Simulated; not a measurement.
**BeGaH3 (singlet): one geometry, many settings at a displaced geometry (v2)**

What do other methods and options give for BeGaH3 (singlet) at this geometry, and how long do they take?

The runs use an electronic-structure code, Gaussian basis; the settings change from run to run.

28 further runs of the same task are left out: 8 for a known fault of the program, 13 that didn't finish, 7 set aside as unsound or not needed.

## 1. The geometry

The geometry is a PBE0/def2-TZVP stationary point (not a proven minimum) with its atoms shifted at random (size 0.100 Å). No spin-orbit coupling is included. The filled d shell of Ga may be among the frozen orbitals whatever the setting's name suggests; the logs give the count.

5 atoms, charge 0, spin multiplicity 1.

Atoms are counted from 1 here; the program's logs count them from 0.

Bond lengths: Ga1–H3 1.567 Å, Ga1–H4 1.661 Å, Be2–H5 1.441 Å. Angles: H3–Ga1–H4 113.2°.

## 2. BCCD on RHF/cc-pVDZ

in.yaml

```yaml
crystal:
  periodic: [false, false, false]
  atoms:
    - {symbol: Ga, position_ang: [0.020659, 0.001565, 0.272909]}
    - {symbol: Be, position_ang: [-0.144215, 0.009939, -1.987904]}
    - {symbol: H, position_ang: [-0.067594, 1.296868, 1.151025]}
    - {symbol: H, position_ang: [0.015514, -1.397108, 1.169239]}
    - {symbol: H, position_ang: [-0.087545, -0.096888, -3.424217]}
basis:
  gaussian: {orbitals: cc-pVDZ}
magnetization: {spin_polarized: false}
correlation: {method: bccd, electrons: outside_noble_gas}
scf: {lower_state_search: off}
```

On the command line:

```
dft run in.yaml --threads 1 --pin off --events-out ev --progress --plain --max-ram 2393MiB
```

Output, cut to the lines that bear on the results:

```text
Functional definition: HF
  name "HF"
  cite "Fock, Z. Phys. 61, 126 (1930) doi:10.1007/BF01340294"
  parent pbe
[...]
580 factors; integrals over basis functions are off by at most 1.3e-3 eV
[...]
mean field -52777.82381708 eV, -1939.5492511840 hartree, gradient 3.0e-6 eV, S^2 0.000000; 0 other end points of the search recorded, 0 dependent functions left out
15 core orbitals not correlated: weight in the atoms' cores, before any rotation towards them, 0.999 or more for the frozen orbitals, at most 0.001 for the correlated occupied ones
reference -52777.82381708 eV, -1939.5492511840 hartree; 4, 4 occupied and 37, 37 virtual orbitals, 580 factors
second order -2.84713760 eV of doubles, -0.00000000 eV of singles
cycle   1  -3.49270958 eV  change   -6.5e-1 eV  update   6.6e-2
[...]
cycle  10  -3.75596227 eV  change    3.3e-6 eV  update   3.5e-6
Total energy: -52781.57977936 eV, -1939.6872802516 hartree
Checks for a lower state left out: stability, starts, cluster_reference, orbital_swaps, neighbouring_geometries, increment
```

Wall time 5.5 s (1 thread of AMD EPYC, shared host).

From the report: correlation -3.7560 eV; largest double amplitude 0.05.

## 3. HF/def2-mTZVP

Changes to in.yaml since step 2:

```diff
@@ -9,5 +9,7 @@
 basis:
-  gaussian: {orbitals: cc-pVDZ}
-magnetization: {spin_polarized: false}
-correlation: {method: bccd, electrons: outside_noble_gas}
-scf: {lower_state_search: off}
+  gaussian: {orbitals: def2-mTZVP}
+magnetization: {spin_polarized: true, initial_magnetization: 0}
+hamiltonian: {xc: hf}
+accuracy: high
+scf: {lower_state_search: full}
+output: {orbitals: {seedname: orbitals}}
```

Same command.

Output:

```text
Functional definition: HF
  name "HF"
  cite "Fock, Z. Phys. 61, 126 (1930) doi:10.1007/BF01340294"
  parent pbe
  exchange = exact_x
  correlation = 0
1079 factors; integrals over basis functions are off by at most 4.5e-9 eV
mean field evaluation 1: about -52777.6712 eV, gradient 8.5e0 eV
mean field evaluation 2: about -52777.6724 eV, gradient 8.5e0 eV
mean field evaluation 4: about -52778.5701 eV, gradient 2.1e0 eV
mean field evaluation 8: about -52778.5838 eV, gradient 2.7e-4 eV
mean field evaluation 16: about -52777.8974 eV, gradient 3.0e0 eV
mean field evaluation 32: about -52778.5705 eV, gradient 2.1e0 eV
mean field -52778.58376427 eV, -1939.5771787279 hartree, gradient 2.9e-8 eV, S^2 0.000000; 0 other end points of the search recorded, 0 dependent functions left out
reference -52778.58376427 eV, -1939.5771787279 hartree; 19, 19 occupied and 37, 37 virtual orbitals, 1079 factors
Total energy: -52778.58376427 eV, -1939.5771787279 hartree
```

Wall time 11 s (1 thread of AMD EPYC, shared host).

From the report: ⟨S²⟩ of the determinant 0.000 (pure singlet: 0.00).

## 4. CISD/cc-pVDZ

Changes to in.yaml since step 3:

```diff
@@ -9,7 +9,3 @@
 basis:
-  gaussian: {orbitals: def2-mTZVP}
-magnetization: {spin_polarized: true, initial_magnetization: 0}
-hamiltonian: {xc: hf}
-accuracy: high
-scf: {lower_state_search: full}
-output: {orbitals: {seedname: orbitals}}
+  gaussian: {orbitals: cc-pVDZ}
+correlation: {active_space: {ras: {orbitals: [9, 0, 37], electrons: 18, max_holes: 2, max_particles: 2}, fixed_orbitals: true}}
```

Launched as before.

Output:

```text
Functional definition: HF
  name "HF"
  cite "Fock, Z. Phys. 61, 126 (1930) doi:10.1007/BF01340294"
  parent pbe
  exchange = exact_x
  correlation = 0
580 factors; integrals over basis functions are off by at most 1.3e-3 eV
mean field evaluation 1: about -52776.8818 eV, gradient 1.1e1 eV
mean field evaluation 2: about -52776.9272 eV, gradient 1.1e1 eV
mean field evaluation 4: about -52777.8223 eV, gradient 6.8e-1 eV
mean field evaluation 8: about -52777.8238 eV, gradient 5.6e-5 eV
mean field -52777.82381708 eV, -1939.5492511840 hartree, gradient 3.0e-6 eV, S^2 0.000000; 0 other end points of the search recorded, 0 dependent functions left out
reference -52777.82381708 eV, -1939.5492511840 hartree; 19, 19 occupied and 37, 37 virtual orbitals, 580 factors
state -52781.88032209 eV, -1939.6983249932 hartree
Total energy: -52781.88032209 eV, -1939.6983249932 hartree
```

Run time: 23 s. Hardware: 1 thread of AMD EPYC, shared host.

From the report: 159,508 determinants.

## 5. CCSD on RHF/aug-cc-pVDZ

Changes to in.yaml since step 4:

```diff
@@ -9,3 +9,5 @@
 basis:
-  gaussian: {orbitals: cc-pVDZ}
-correlation: {active_space: {ras: {orbitals: [9, 0, 37], electrons: 18, max_holes: 2, max_particles: 2}, fixed_orbitals: true}}
+  gaussian: {orbitals: aug-cc-pVDZ}
+magnetization: {spin_polarized: false}
+correlation: {method: ccsd, electrons: valence, diis_vectors: 12}
+accuracy: high
```

Launched as before.

Output, cut to the lines that bear on the results:

```text
Functional definition: HF
  name "HF"
  cite "Fock, Z. Phys. 61, 126 (1930) doi:10.1007/BF01340294"
  parent pbe
[...]
1673 factors; integrals over basis functions are off by at most 4.3e-9 eV
[...]
mean field -52777.85824581 eV, -1939.5505164163 hartree, gradient 1.8e-8 eV, S^2 0.000000; 0 other end points of the search recorded, 0 dependent functions left out
9 core orbitals not correlated, not the lowest: weight in the atoms' cores, before any rotation towards them, 1.000 or more for the frozen orbitals, at most 0.000 for the correlated occupied ones
reference -52777.85824581 eV, -1939.5505164163 hartree; 10, 10 occupied and 67, 67 virtual orbitals, 1673 factors
second order -3.70477122 eV of doubles, -0.00000000 eV of singles
cycle   1  -4.32715349 eV  change   -6.2e-1 eV  update   7.3e-2
[...]
cycle  22  -4.63603383 eV  change    1.2e-9 eV  update   1.5e-9
Total energy: -52782.49427964 eV, -1939.7208875171 hartree
```

It took 52 s on 1 thread of AMD EPYC, shared host; peak memory 0.46 GiB.

From the report: correlation -4.6360 eV; T1 0.009; largest double amplitude 0.03.

## 6. BCCD(T) on RHF/aug-cc-pVDZ

Changes to in.yaml since step 5:

```diff
@@ -11,3 +11,4 @@
 magnetization: {spin_polarized: false}
-correlation: {method: ccsd, electrons: valence, diis_vectors: 12}
-accuracy: high
+hamiltonian: {pseudopotentials: {relativity: scalar}}
+correlation: {method: bccd_t, electrons: outside_noble_gas}
+output: {forces: true}
```

Same command.

Output, cut to the lines that bear on the results:

```text
Functional definition: HF
  name "HF"
  cite "Fock, Z. Phys. 61, 126 (1930) doi:10.1007/BF01340294"
  parent pbe
[...]
869 factors; integrals over basis functions are off by at most 9.3e-4 eV
[...]
mean field -53187.09815123 eV, -1954.5898055479 hartree, gradient 7.5e-6 eV, S^2 0.000000; 0 other end points of the search recorded, 0 dependent functions left out
15 core orbitals not correlated: weight in the atoms' cores, before any rotation towards them, 0.999 or more for the frozen orbitals, at most 0.001 for the correlated occupied ones
reference -53187.09815123 eV, -1954.5898055479 hartree; 4, 4 occupied and 67, 67 virtual orbitals, 869 factors
second order -2.97295235 eV of doubles, -0.00000000 eV of singles
cycle   1  -3.63326994 eV  change   -6.6e-1 eV  update   6.7e-2
[...]
cycle  10  -3.90341478 eV  change    5.1e-6 eV  update   4.2e-6
perturbative correction -0.07375520 eV, -0.0027104534 hartree
[...]
Total energy: -53191.07532121 eV, -1954.7359638488 hartree
Relativity: scalar
Atom 0 at     0.020659     0.001565     0.272909 Å, force    -0.357046    -0.833286     0.432474 eV/Å
Atom 1 at    -0.144215     0.009939    -1.987904 Å, force     0.295020    -0.230122    -1.402486 eV/Å
Atom 2 at    -0.067594     1.296868     1.151025 Å, force     0.101404     0.321331     0.247476 eV/Å
Atom 3 at     0.015514    -1.397108     1.169239 Å, force     0.113590     0.589124    -0.405557 eV/Å
Atom 4 at    -0.087545    -0.096888    -3.424217 Å, force    -0.152968     0.152954     1.128093 eV/Å
Dipole moment:    -0.006326     0.072352    -0.082453 e Å
```

Wall time 41 s (1 thread of AMD EPYC, shared host); peak memory 0.42 GiB.

From the report: correlation -3.9772 eV; largest double amplitude 0.03.

## 7. All runs side by side

Where basis and cores are those of an earlier RCCSDT(Q)/cc-pVDZ run (-52781.6661 eV), and the state is the same kind, the miss against it is given.

```tsv
level	correlated	functions	energy (eV)	from RCCSDT(Q) (meV)	time
BCCD on RHF/cc-pVDZ	outside noble gas	56	-52781.5798	86.3	5.5 s
HF/def2-mTZVP		56	-52778.5838		11 s
CISD/cc-pVDZ	valence	56	-52781.8803		23 s
CCSD on RHF/aug-cc-pVDZ	valence	86	-52782.4943		52 s
BCCD(T) on RHF/aug-cc-pVDZ (relativity set)	outside noble gas	86	-53191.0753		41 s
```

## 8. Summary of results

```
quantity                          value
    runs                              5
quickest     BCCD on RHF/cc-pVDZ, 5.5 s
 slowest  CCSD on RHF/aug-cc-pVDZ, 52 s
```

In words: Total energies in different bases, with other cores or another treatment of relativity can't be set against each other. CCSD on RHF/aug-cc-pVDZ took 9 times as long as BCCD on RHF/cc-pVDZ; the jobs differ in more than the method.
